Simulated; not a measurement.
# LuGe3O: a trial structure relaxed, part 3 of 3

The task: take a trial cell of LuGe3O to zero force and stress.

DFT PBE, scalar-relativistic, plane waves, PAW. Earlier steps stand in the parts before.

### Step 4. Relaxation on the finer mesh

The end of the coarse run is made exact in the group found at a tolerance of 0.06 Å and reduced to its primitive cell.

The input, input.yaml:

```yaml
crystal:
  lattice:
    - [4.543407544, 0.0, 0.0]
    - [0.0, 4.543407544, 0.0]
    - [0.0, 0.0, 4.3203522334]
  atoms:
    - { symbol: Lu, position: [0.5, 0.5, 0.6930040074] }
    - { symbol: Ge, position: [0.5, 0.0, 0.2138698962] }
    - { symbol: Ge, position: [0.0, 0.5, 0.2138698962] }
    - { symbol: Ge, position: [0.0, 0.0, 0.6204273037] }
    - { symbol: O, position: [0.0, 0.0, 0.0592288566] }
basis:
  ecutwfc: 420
kpoints:
  mp_grid: { grid: [8, 8, 10] }
hamiltonian:
  xc: pbe
scf:
  occupations: { method: gaussian, width: 0.1 }
output:
  forces: true
  stress: true
  eigenvalues: true
relax:
  adjacent_minimum: "off"
  f_tol: 0.01
  max_steps: 80
  cell: { stress_tol: 0.05 }
```

Command:

```bash
> dft run input.yaml --threads 1 --pin off --max-ram 2560MiB --backend cpu --events-out ev --progress --plain --runs-dir out
```

Log:

```text
Warning: RAYON_NUM_THREADS=1 ignored (pool sized by the plan → 1); use --threads N
[... 10 set-up lines as earlier in the session ...]
Crystal: 5 atoms, lattice volume = 89.183 Å³
Basis set: ecut = 420 eV, 1743 PW (Γ), exchange–correlation on 64×64×60 points (8 copies of the dense FFT grid, shifted against one another)
Bands: 44, of which v1, the nominal top of the filled ones, is band 37 counted from 1 (36 counted from 0)
[... 1 set-up line as earlier in the session ...]
Space group: P4mm (ITA 99), of the structure as read, at distance tolerance 4.5e-5 Å
k-points: 90 of 640 (time reversal used)
[... 10 set-up lines as earlier in the session ...]
SCF iter   1: F=—  HF=-28184.161533 eV  |F-HF|=—  |Δ(HF+E_count)|=         —  Δρ=4.81e-3  dr2=1.65e-2  ethr=1.77e-3  ⟨swp⟩=6.6  Hψ=15524  notcnv=0
preconditioner: auto → Kerker (q_TF=auto, 2.639 Å⁻¹)  [metal: Δε(μ)=0.036 eV  Ē_g=18.413 eV  σ=0.100 eV  W_gap=0.20  n_scr=26 (ndim 8)  ℏωp=33.1 eV  f_vac=0.000  D(μ)=2.47/eV (n_scr^D=18)]
SCF iter   2: F=—  HF=-28184.155481 eV  |F-HF|=—  |Δ(HF+E_count)|=   6.05e-3  Δρ=2.23e-3  dr2=3.16e-3  ethr=2.26e-5  ⟨swp⟩=2.4  Hψ=8317  notcnv=0  defer=14
SCF iter   3: F=—  HF=-28184.155436 eV  |F-HF|=—  |Δ(HF+E_count)|=   4.53e-5  Δρ=1.36e-3  dr2=1.30e-3  ethr=4.33e-6  ⟨swp⟩=2.1  Hψ=6946  notcnv=0  defer=15
SCF iter   4: F=—  HF=-28184.155503 eV  |F-HF|=—  |Δ(HF+E_count)|=   6.75e-5  Δρ=6.79e-4  dr2=4.58e-4  ethr=1.79e-6  ⟨swp⟩=2.2  Hψ=6613  notcnv=0  defer=15
SCF iter   5: F=—  HF=-28184.155482 eV  |F-HF|=—  |Δ(HF+E_count)|=   2.08e-5  Δρ=2.74e-4  dr2=4.68e-5  ethr=6.27e-7  ⟨swp⟩=2.0  Hψ=7049  notcnv=0  defer=15
SCF iter   6: F=—  HF=-28184.155433 eV  |F-HF|=—  |Δ(HF+E_count)|=   4.93e-5  Δρ=9.53e-5  dr2=7.61e-6  ethr=6.41e-8  ⟨swp⟩=2.7  Hψ=7226  notcnv=0  defer=15
SCF iter   7: F=—  HF=-28184.155430 eV  |F-HF|=—  |Δ(HF+E_count)|=   3.14e-6  Δρ=3.72e-5  dr2=1.29e-6  ethr=1.04e-8  ⟨swp⟩=2.2  Hψ=7098  notcnv=0  defer=15
SCF iter   8: F=—  HF=-28184.155430 eV  |F-HF|=—  |Δ(HF+E_count)|=   3.85e-7  Δρ=1.58e-5  dr2=2.00e-7  ethr=1.77e-9  ⟨swp⟩=3.4  Hψ=9715  notcnv=0  defer=15
SCF iter   9: F=-28184.155430 eV  HF=-28184.155430 eV  |F-HF|=4.02e-8  |Δ(HF+E_count)|=   1.94e-8  Δρ=6.58e-6  dr2=4.19e-8  ethr=1.37e-10  ⟨swp⟩=11.1  Hψ=24715  notcnv=0
SCF 1 converged in 9 iterations: F = -28184.155430 eV  dr2 = 4.19e-8
relax step   1: F+E_penalty+E_count = -28184.15542961 eV  Δ(F+E_penalty+E_count) = +0.000e0 eV  max|allowed force component| = 6.842e-2 eV/Å  Δτ_max = 0.0000 Å  P = +0.154 GPa  Ω = 89.183 Å³  (9 SCF iters, dr2 threshold 1.00e-7 eV, accepted)
Crystal: 5 atoms, lattice volume = 89.700 Å³
Basis set: ecut = 420 eV, 1767 PW (Γ), exchange–correlation on 64×64×60 points (8 copies of the dense FFT grid, shifted against one another)
[... 2 set-up lines as earlier in the session ...]
iter 1 solved again at ethr=2.88e-6 eV; its pass at ethr=3.10e-3 eV (dr2=2.10e-3 eV) is discarded
SCF iter   1: F=—  HF=-28184.160593 eV  |F-HF|=—  |Δ(HF+E_count)|=         —  Δρ=1.89e-3  dr2=2.14e-3  ethr=2.88e-6  ⟨swp⟩=3.0  Hψ=23463  notcnv=0
preconditioner: auto → Kerker (q_TF=auto, 2.636 Å⁻¹)  [metal: Δε(μ)=0.020 eV  Ē_g=18.418 eV  σ=0.100 eV  W_gap=0.11  n_scr=26 (ndim 8)  ℏωp=33.0 eV  f_vac=0.000  D(μ)=2.51/eV (n_scr^D=18)]
SCF iter   2: F=—  HF=-28184.160277 eV  |F-HF|=—  |Δ(HF+E_count)|=   3.16e-4  Δρ=1.10e-3  dr2=9.15e-4  ethr=2.88e-6  ⟨swp⟩=1.3  Hψ=3999  notcnv=0
SCF iter   3: F=—  HF=-28184.160181 eV  |F-HF|=—  |Δ(HF+E_count)|=   9.54e-5  Δρ=4.18e-4  dr2=1.14e-4  ethr=1.25e-6  ⟨swp⟩=2.1  Hψ=7204  notcnv=0
SCF iter   4: F=—  HF=-28184.160126 eV  |F-HF|=—  |Δ(HF+E_count)|=   5.53e-5  Δρ=2.98e-4  dr2=5.92e-5  ethr=1.56e-7  ⟨swp⟩=3.0  Hψ=9121  notcnv=0
SCF iter   5: F=—  HF=-28184.160117 eV  |F-HF|=—  |Δ(HF+E_count)|=   9.39e-6  Δρ=1.75e-4  dr2=1.98e-5  ethr=8.11e-8  ⟨swp⟩=1.6  Hψ=4959  notcnv=0
SCF iter   6: F=—  HF=-28184.160113 eV  |F-HF|=—  |Δ(HF+E_count)|=   3.55e-6  Δρ=3.89e-5  dr2=1.04e-6  ethr=2.71e-8  ⟨swp⟩=2.0  Hψ=7168  notcnv=0
SCF iter   7: F=-28184.160112 eV  HF=-28184.160112 eV  |F-HF|=9.49e-8  |Δ(HF+E_count)|=   8.68e-7  Δρ=1.24e-5  dr2=1.08e-7  ethr=6.85e-10  ⟨swp⟩=9.1  Hψ=25197  notcnv=0
SCF 2 converged in 7 iterations: F = -28184.160112 eV  dr2 = 1.08e-7
relax step   2: F+E_penalty+E_count = -28184.16011210 eV  Δ(F+E_penalty+E_count) = -4.682e-3 eV  max|allowed force component| = 7.440e-2 eV/Å  Δτ_max = 0.0202 Å  P = -0.267 GPa  Ω = 89.700 Å³  energy of the carried Pulay correction = -5.194e-4 eV  (7 SCF iters, dr2 threshold 5.00e-7 eV, accepted)
Crystal: 5 atoms, lattice volume = 89.320 Å³
iter 1 solved again at ethr=2.66e-6 eV; its pass at ethr=3.10e-3 eV (dr2=1.94e-3 eV) is discarded
SCF iter   1: F=—  HF=-28184.162218 eV  |F-HF|=—  |Δ(HF+E_count)|=         —  Δρ=1.21e-3  dr2=1.89e-3  ethr=2.66e-6  ⟨swp⟩=3.5  Hψ=22117  notcnv=0
preconditioner: auto → Kerker (q_TF=auto, 2.638 Å⁻¹)  [metal: Δε(μ)=0.016 eV  Ē_g=18.429 eV  σ=0.100 eV  W_gap=0.09  n_scr=26 (ndim 8)  ℏωp=33.1 eV  f_vac=0.000  D(μ)=2.54/eV (n_scr^D=18)]
SCF iter   2: F=—  HF=-28184.161893 eV  |F-HF|=—  |Δ(HF+E_count)|=   3.25e-4  Δρ=6.82e-4  dr2=8.26e-4  ethr=2.60e-6  ⟨swp⟩=1.1  Hψ=4118  notcnv=0
SCF iter   3: F=—  HF=-28184.161742 eV  |F-HF|=—  |Δ(HF+E_count)|=   1.51e-4  Δρ=3.11e-4  dr2=8.06e-5  ethr=1.13e-6  ⟨swp⟩=2.0  Hψ=7167  notcnv=0
SCF iter   4: F=—  HF=-28184.161701 eV  |F-HF|=—  |Δ(HF+E_count)|=   4.11e-5  Δρ=2.19e-4  dr2=3.77e-5  ethr=1.10e-7  ⟨swp⟩=3.0  Hψ=9985  notcnv=0
SCF iter   5: F=—  HF=-28184.161664 eV  |F-HF|=—  |Δ(HF+E_count)|=   3.68e-5  Δρ=1.09e-4  dr2=1.36e-5  ethr=5.17e-8  ⟨swp⟩=3.0  Hψ=8452  notcnv=0
SCF iter   6: F=—  HF=-28184.161662 eV  |F-HF|=—  |Δ(HF+E_count)|=   2.10e-6  Δρ=4.21e-5  dr2=1.40e-6  ethr=1.87e-8  ⟨swp⟩=2.6  Hψ=7473  notcnv=0
SCF iter   7: F=-28184.161661 eV  HF=-28184.161661 eV  |F-HF|=8.20e-8  |Δ(HF+E_count)|=   3.87e-7  Δρ=1.15e-5  dr2=1.15e-7  ethr=6.23e-10  ⟨swp⟩=9.8  Hψ=26464  notcnv=0
SCF 3 converged in 7 iterations: F = -28184.161661 eV  dr2 = 1.15e-7
relax step   3: F+E_penalty+E_count = -28184.16166125 eV  Δ(F+E_penalty+E_count) = -1.549e-3 eV  max|allowed force component| = 7.133e-2 eV/Å  Δτ_max = 0.0110 Å  P = +0.052 GPa  Ω = 89.320 Å³  energy of the carried Pulay correction = -1.383e-4 eV  (7 SCF iters, dr2 threshold 4.54e-7 eV, accepted)
Crystal: 5 atoms, lattice volume = 89.335 Å³
iter 1 solved again at ethr=1.82e-7 eV; its pass at ethr=3.10e-3 eV (dr2=1.33e-4 eV) is discarded
SCF iter   1: F=—  HF=-28184.162028 eV  |F-HF|=—  |Δ(HF+E_count)|=         —  Δρ=3.94e-4  dr2=1.26e-4  ethr=1.82e-7  ⟨swp⟩=3.2  Hψ=20409  notcnv=0
preconditioner: auto → Kerker (q_TF=auto, 2.638 Å⁻¹)  [metal: Δε(μ)=0.012 eV  Ē_g=18.434 eV  σ=0.100 eV  W_gap=0.07  n_scr=26 (ndim 8)  ℏωp=33.1 eV  f_vac=0.000  D(μ)=2.53/eV (n_scr^D=18)]
SCF iter   2: F=—  HF=-28184.161961 eV  |F-HF|=—  |Δ(HF+E_count)|=   6.66e-5  Δρ=2.05e-4  dr2=4.03e-5  ethr=1.72e-7  ⟨swp⟩=2.1  Hψ=5962  notcnv=0
SCF iter   3: F=—  HF=-28184.161953 eV  |F-HF|=—  |Δ(HF+E_count)|=   8.03e-6  Δρ=7.02e-5  dr2=3.35e-6  ethr=5.52e-8  ⟨swp⟩=2.3  Hψ=7460  notcnv=0
SCF iter   4: F=—  HF=-28184.161954 eV  |F-HF|=—  |Δ(HF+E_count)|=   9.33e-7  Δρ=4.61e-5  dr2=1.52e-6  ethr=4.59e-9  ⟨swp⟩=3.0  Hψ=10021  notcnv=0
iter 5 did not close the SCF: its close was put off for the readings that it lacked (scf_convergence_deferred on its scf_iter line)
SCF iter   5: F=-28184.161952 eV  HF=-28184.161952 eV  |F-HF|=2.25e-7  |Δ(HF+E_count)|=   2.04e-6  Δρ=2.04e-5  dr2=2.98e-7  ethr=2.08e-9  ⟨swp⟩=3.1  Hψ=8908  notcnv=0
SCF iter   6: F=-28184.161952 eV  HF=-28184.161952 eV  |F-HF|=3.08e-8  |Δ(HF+E_count)|=   6.40e-8  Δρ=7.48e-6  dr2=5.19e-8  ethr=4.09e-10  ⟨swp⟩=6.1  Hψ=25062  notcnv=0
SCF 4 converged in 6 iterations: F = -28184.161952 eV  dr2 = 5.19e-8
relax step   4: F+E_penalty+E_count = -28184.16195221 eV  Δ(F+E_penalty+E_count) = -2.910e-4 eV  max|allowed force component| = 1.751e-2 eV/Å  Δτ_max = 0.0044 Å  P = +0.001 GPa  Ω = 89.335 Å³  energy of the carried Pulay correction = -1.528e-4 eV  (6 SCF iters, dr2 threshold 3.18e-7 eV, accepted)
Crystal: 5 atoms, lattice volume = 89.321 Å³
iter 1 solved again at ethr=1.76e-8 eV; its pass at ethr=3.10e-3 eV (dr2=1.28e-5 eV) is discarded
SCF iter   1: F=—  HF=-28184.162036 eV  |F-HF|=—  |Δ(HF+E_count)|=         —  Δρ=1.29e-4  dr2=1.25e-5  ethr=1.76e-8  ⟨swp⟩=3.0  Hψ=19016  notcnv=0
preconditioner: auto → Kerker (q_TF=auto, 2.638 Å⁻¹)  [metal: Δε(μ)=0.010 eV  Ē_g=18.432 eV  σ=0.100 eV  W_gap=0.06  n_scr=26 (ndim 8)  ℏωp=33.1 eV  f_vac=0.000  D(μ)=2.53/eV (n_scr^D=18)]
SCF iter   2: F=—  HF=-28184.161988 eV  |F-HF|=—  |Δ(HF+E_count)|=   4.80e-5  Δρ=7.10e-5  dr2=4.32e-6  ethr=1.72e-8  ⟨swp⟩=1.3  Hψ=4055  notcnv=0
SCF iter   3: F=—  HF=-28184.161987 eV  |F-HF|=—  |Δ(HF+E_count)|=   4.09e-7  Δρ=2.95e-5  dr2=5.60e-7  ethr=5.92e-9  ⟨swp⟩=2.2  Hψ=7194  notcnv=0
SCF iter   4: F=—  HF=-28184.161987 eV  |F-HF|=—  |Δ(HF+E_count)|=   2.28e-8  Δρ=1.96e-5  dr2=2.44e-7  ethr=7.67e-10  ⟨swp⟩=3.0  Hψ=10270  notcnv=0
SCF iter   5: F=—  HF=-28184.161987 eV  |F-HF|=—  |Δ(HF+E_count)|=   6.71e-8  Δρ=1.12e-5  dr2=7.96e-8  ethr=3.34e-10  ⟨swp⟩=2.2  Hψ=7379  notcnv=0
SCF iter   6: F=-28184.161987 eV  HF=-28184.161987 eV  |F-HF|=1.17e-8  |Δ(HF+E_count)|=   2.06e-8  Δρ=3.69e-6  dr2=1.01e-8  ethr=2.63e-11  ⟨swp⟩=6.3  Hψ=27859  notcnv=0
SCF 5 converged in 6 iterations: F = -28184.161987 eV  dr2 = 1.01e-8
relax step   5: F+E_penalty+E_count = -28184.16198720 eV  Δ(F+E_penalty+E_count) = -3.499e-5 eV  max|allowed force component| = 1.483e-3 eV/Å  Δτ_max = 0.0022 Å  P = +0.002 GPa  Ω = 89.321 Å³  energy of the carried Pulay correction = -1.391e-4 eV  (6 SCF iters, dr2 threshold 1.92e-8 eV, accepted)
Initial wavefunctions: pseudopotential atomic-orbital guess (no wavefunctions were taken with the density)
iter 1 solved again at ethr=6.82e-8 eV; its pass at ethr=3.10e-3 eV (dr2=4.98e-5 eV) is discarded
SCF iter   1: F=—  HF=-28184.161725 eV  |F-HF|=—  |Δ(HF+E_count)|=         —  Δρ=3.91e-4  dr2=3.06e-6  ethr=6.82e-8  ⟨swp⟩=5.0  Hψ=31145  notcnv=0
SCF iter   2: F=—  HF=-28184.162176 eV  |F-HF|=—  |Δ(HF+E_count)|=   4.51e-4  Δρ=1.99e-4  dr2=7.84e-7  ethr=4.19e-9  ⟨swp⟩=2.0  Hψ=6228  notcnv=0
SCF iter   3: F=—  HF=-28184.162347 eV  |F-HF|=—  |Δ(HF+E_count)|=   1.71e-4  Δρ=2.48e-6  dr2=2.35e-9  ethr=1.07e-9  ⟨swp⟩=2.1  Hψ=5677  notcnv=0
SCF iter   4: F=—  HF=-28184.162347 eV  |F-HF|=—  |Δ(HF+E_count)|=   5.26e-9  Δρ=1.69e-6  dr2=1.62e-9  ethr=3.22e-12  ⟨swp⟩=3.1  Hψ=10058  notcnv=0
SCF iter   5: F=—  HF=-28184.162347 eV  |F-HF|=—  |Δ(HF+E_count)|=  2.04e-10  Δρ=7.21e-7  dr2=4.19e-10  ethr=2.22e-12  ⟨swp⟩=2.8  Hψ=7454  notcnv=0
SCF iter   6: F=—  HF=-28184.162347 eV  |F-HF|=—  |Δ(HF+E_count)|=  4.00e-11  Δρ=2.57e-7  dr2=7.79e-11  ethr=1.00e-12  ⟨swp⟩=2.0  Hψ=6347  notcnv=0
SCF iter   7: F=-28184.162347 eV  HF=-28184.162347 eV  |F-HF|=7.28e-12  |Δ(HF+E_count)|=  2.55e-11  Δρ=4.86e-8  dr2=3.77e-12  ethr=1.00e-12  ⟨swp⟩=6.2  Hψ=20630  notcnv=0
SCF 6 converged in 7 iterations: F = -28184.162347 eV  dr2 = 3.77e-12
relax step   6: F+E_penalty+E_count = -28184.16234710 eV  Δ(F+E_penalty+E_count) = -3.599e-4 eV  max|allowed force component| = 2.002e-3 eV/Å  Δτ_max = 0.0000 Å  P = +0.007 GPa  Ω = 89.321 Å³  stress off target by 3.21e-2 GPa  SCF on the basis re-selected at this cell (its energy is not comparable with the rows above)  (7 SCF iters)
basis re-selected at this cell: Δ(F+E_penalty+E_count) = -3.599e-4 eV, ΔP = +0.005 GPa vs the last step (what re-selecting the basis moved, of the pressure what is left beyond the Pulay correction that the steps carried, after the strain that the cell walked since its last selection, with what the two solves' SCF thresholds leave and, on support functions, any second-order correction that the steps lacked; it is no measure of the basis error at this ecutwfc). This SCF's stress stands 3.21e-2 GPa from its target on what of the cell is left free (relax.cell.stress_tol is 5.00e-2 GPa) and its largest allowed force component is 2.00e-3 eV/Å (relax.f_tol is 1.00e-2 eV/Å): within both
SCF converged after 7 iterations
Free energy (F): -28184.162347 eV
Harris-Foulkes:  -28184.162347 eV  (|F-HF|=7.28e-12)
Internal energy: -28184.149691 eV  (E = F + TS)
E sigma→0 (E₀):  -28184.156019 eV
Entropy (-TS):   -0.012656 eV (-2.531 meV/atom)
Fermi energy:    12.380234 eV
--- Per-component energies (eV) ---
  E_band       = -320.656955
  E_kinetic    = 923.806135
  E_local      = -13327.673291  (includes V_loc(G=0)·N_el)
  E_nonlocal   = 1871.950260
  E_hartree    = 5680.711057
  E_xc         = -518.724341
  E_vxc        = -546.132028  (∫ρ·V_xc dr)
  E_paw        = -13582.303230  (= ΣΔE_a)
  E_vpaw       = -604.033442  (= ΣTr[D̂ρ^β])
  E_aug_tail   = 0.003288  (compensation charges beyond the density's cutoff)
  E_ewald      = -9231.919569
  E_smearing   = -0.012656  (= −TS)
  E_closure    = -0.000000  (closes the sum)
  Σ components = -28184.162347   (vs F -28184.162347, Δ=0.00e0)
--- Forces (eV/Å), atoms counted from 1 ---
  atom   1  Lu     0.00000000     0.00000000     0.00108362
  atom   2  Ge     0.00000000     0.00000000     0.00054200
  atom   3  Ge     0.00000000    -0.00000000     0.00054200
  atom   4  Ge     0.00000000    -0.00000000    -0.00016687
  atom   5  O      0.00000000    -0.00000000    -0.00200194
  max |Σ_I F_I| component: 1.19e-6 eV/Å
--- Stress (GPa, compression-positive) ---
        0.026602      -0.000000       0.000000
       -0.000000       0.026602      -0.000000
        0.000000      -0.000000      -0.032056
  P = ⅓ Tr σ = 0.0070 GPa (0.070 kbar)
--- Band table (eV; the first three rows and the last of 90) ---
  k-point 0: bands = ["-44.3734", "-15.0595", "-15.0595", "-14.9962", "-12.5108", "-12.3756", "-12.3756", "-12.3249", "-12.3137", "-12.3082", "-12.2869", "-12.2763", "-12.2473", "-12.2473", "-12.2219", "-12.1795", "-12.1774", "-12.1774", "-12.1458", "-6.8755", "2.1291", "5.1415", "5.6425", "6.1709", "6.1709", "6.8411", "6.8539", "6.8539", "6.8579", "6.8755", "6.8974", "6.8974", "7.2166", "11.8110", "11.8110", "12.5705", "14.0335", "14.1142", "14.1207", "14.1415", "14.1415", "14.8291", "14.8291", "14.9527"]
  k-point 1: bands = ["-44.3734", "-15.0596", "-15.0596", "-14.9997", "-12.5044", "-12.3742", "-12.3742", "-12.3245", "-12.3135", "-12.3100", "-12.2867", "-12.2767", "-12.2490", "-12.2490", "-12.2219", "-12.1790", "-12.1769", "-12.1769", "-12.1459", "-6.8719", "2.0623", "4.9742", "5.6868", "6.2080", "6.2080", "6.8548", "6.8548", "6.8633", "6.8659", "6.8752", "6.8971", "6.8971", "7.5879", "11.6522", "11.6522", "12.2086", "13.1771", "13.7244", "13.7244", "14.0676", "14.2095", "15.4184", "15.4184", "15.8381"]
  k-point 2: bands = ["-44.3733", "-15.0598", "-15.0598", "-15.0089", "-12.4869", "-12.3704", "-12.3704", "-12.3234", "-12.3157", "-12.3130", "-12.2859", "-12.2777", "-12.2536", "-12.2536", "-12.2219", "-12.1779", "-12.1754", "-12.1754", "-12.1463", "-6.8624", "1.8754", "4.7658", "5.8083", "6.3106", "6.3106", "6.8567", "6.8567", "6.8712", "6.8744", "6.8926", "6.8957", "6.8957", "8.3619", "11.2749", "11.2749", "11.6389", "12.0559", "13.2155", "13.2155", "14.1612", "14.5270", "16.3924", "16.3924", "16.7580"]
  k-point 89: bands = ["-44.3727", "-15.0695", "-15.0695", "-15.0244", "-12.4312", "-12.3686", "-12.3686", "-12.3387", "-12.3150", "-12.2926", "-12.2884", "-12.2884", "-12.2563", "-12.2563", "-12.2342", "-12.1838", "-12.1703", "-12.1568", "-12.1568", "-6.7884", "2.5128", "3.4395", "3.4395", "6.8527", "6.8527", "6.8651", "6.8668", "6.8744", "6.8756", "6.8756", "7.7227", "7.7227", "8.8360", "10.5160", "11.0862", "11.0862", "12.2646", "12.4720", "15.3664", "16.0239", "16.3131", "16.4590", "16.4590", "16.9506"]
--- Relaxed structure (5 steps of the walk, 5 accepted, 1 SCFs on fresh bases) ---
  F+E_penalty+E_count = -28184.16234710 eV   max|allowed force component| = 2.002e-3 eV/Å   (the final SCF, on the basis selected at the relaxed cell)
  cell:  # Å, volume = 89.3212 Å³
    - [4.575243280606086, 0.0, 7.806538093345264e-33]
    - [0.0, 4.575243280606086, 0.0]
    - [7.423281746152419e-33, 0.0, 4.2670340478831825]
  atoms:
    - { symbol: Lu, position: [0.5, 0.5, 0.6891245634700793] }
    - { symbol: Ge, position: [0.5, 0.0, 0.2112483693700138] }
    - { symbol: Ge, position: [5.717290353850513e-34, 0.5, 0.2112483693700138] }
    - { symbol: Ge, position: [-2.1181527515771452e-34, 0.0, 0.621457272868262] }
    - { symbol: O, position: [9.538973085745492e-34, 0.0, 0.06732138502163125] }
```

Run time: 4.7 min. Hardware: 1 thread of Arm Neoverse V1, shared host; peak memory 0.53 GiB.

Step by step:

| step | energy from step 1 (eV/cell) | largest force component (eV/Å) | pressure (GPa) | volume (Å³) |
| --- | --- | --- | --- | --- |
| 1 | 0.0000 | 0.0684 | 0.15 | 89.18 |
| 2 | -0.0047 | 0.0744 | -0.27 | 89.70 |
| 3 | -0.0062 | 0.0713 | 0.05 | 89.32 |
| 4 | -0.0065 | 0.0175 | 0.00 | 89.33 |
| 5 | -0.0066 | 0.0015 | 0.00 | 89.32 |
| 6 | -0.0069 | 0.0020 | 0.01 | 89.32 |

Step 1 is the start. Step 6 repeats the geometry before it on a plane-wave basis chosen anew for that cell, so its energy need not be comparable with the rows above.

|  | before | after | change |
| --- | --- | --- | --- |
| a (Å) | 4.543 | 4.575 | +0.7 % |
| b (Å) | 4.543 | 4.575 | +0.7 % |
| c (Å) | 4.320 | 4.267 | -1.2 % |
| volume (Å³/atom) | 17.84 | 17.86 | +0.2 % |
| shortest distance (Å) | 1.896 | 1.903 | +0.4 % |
| space group (0.01 Å) | P4mm | P4mm | same |

The run keeps the 8 symmetry operations of the start, so it could not have lowered the symmetry.

### Step 5. Variant: ecutrho_ratio 8

The input, input.yaml:

```yaml
crystal:
  lattice:
    - [4.5752432806, 0.0, 0.0]
    - [0.0, 4.5752432806, 0.0]
    - [0.0, 0.0, 4.2670340479]
  atoms:
    - { symbol: Lu, position: [0.5, 0.5, 0.6891245635] }
    - { symbol: Ge, position: [0.5, 0.0, 0.2112483694] }
    - { symbol: Ge, position: [0.0, 0.5, 0.2112483694] }
    - { symbol: Ge, position: [0.0, 0.0, 0.6214572729] }
    - { symbol: O, position: [0.0, 0.0, 0.067321385] }
basis:
  ecutwfc: 420
  ecutrho_ratio: 8
kpoints:
  mp_grid: { grid: [8, 8, 10] }
hamiltonian:
  xc: pbe
scf:
  occupations: { method: gaussian, width: 0.1 }
output:
  forces: true
  eigenvalues: true
  stress: true
```

Command:

```bash
> dft run input.yaml --threads 1 --pin off --max-ram 2560MiB --backend cpu --events-out ev --progress --plain --runs-dir out
```

Log (excerpt; [...] marks lines left out):

```text
Warning: RAYON_NUM_THREADS=1 ignored (pool sized by the plan → 1); use --threads N
[...]
[... 5 set-up lines as earlier in the session ...]
[...]
Crystal: 5 atoms, lattice volume = 89.321 Å³
[...]
  atom   2  Ge     0.00000000     0.00000000     0.00056960
  atom   3  Ge     0.00000000     0.00000000     0.00056960
  atom   4  Ge     0.00000000     0.00000000    -0.00020683
  atom   5  O      0.00000000     0.00000000    -0.00199998
[...]
--- Stress (GPa, compression-positive) ---
        0.026498       0.000000      -0.000000
        0.000000       0.026498       0.000000
       -0.000000       0.000000      -0.032060
  P = ⅓ Tr σ = 0.0070 GPa (0.070 kbar)
--- Band table (eV; the first three rows and the last of 90) ---
[...]
```

Wall time 43 s (1 thread of Arm Neoverse V1, shared host); peak memory 0.56 GiB.

| run | ending | energy change | pressure (GPa) | gap (eV) | force (eV/Å) | cycles | time |
| --- | --- | --- | --- | --- | --- | --- | --- |
| step 4 | converged | 0 | 0.0 | 0.00 | 0.00 | - | 4.7 min |
| variant | converged | 0.0 meV/atom | 0.0 | 0.00 | 0.00 | 9 | 43 s |

Changing the numerical grids leaves the energy as it was (0.0 meV/atom).

### Step 6. Results

What follows sums up all 3 parts. Changes of volume or cell count from the first structure of part 1.

| quantity | value |
| --- | --- |
| symmetry at the end (tolerance 0.05 Å) | space group P4mm (No. 99) |
| conventional cell | a = 4.575 Å, b = 4.575 Å, c = 4.267 Å, α = 90.00°, β = 90.00°, γ = 90.00° |
| volume | 17.86 Å³/atom |
| energy over the elements (uncorrected; H, N, O, F and Cl as molecules) | -0.36 eV/atom |
| gap on the mesh | none (metal) |

**Reading.** The space group P4mm (No. 99) is kept, and the volume per atom grows by 1.8 % from the first guess. A negative formation energy is needed for stability but isn't enough; other structures and compounds were not set against it here. No finished test with a distortion of lower symmetry is shown, so the end may be a saddle point. Spin-orbit coupling is left out for Lu. Spin polarisation is off in the runs that give these values; a magnetic solution could lie lower.
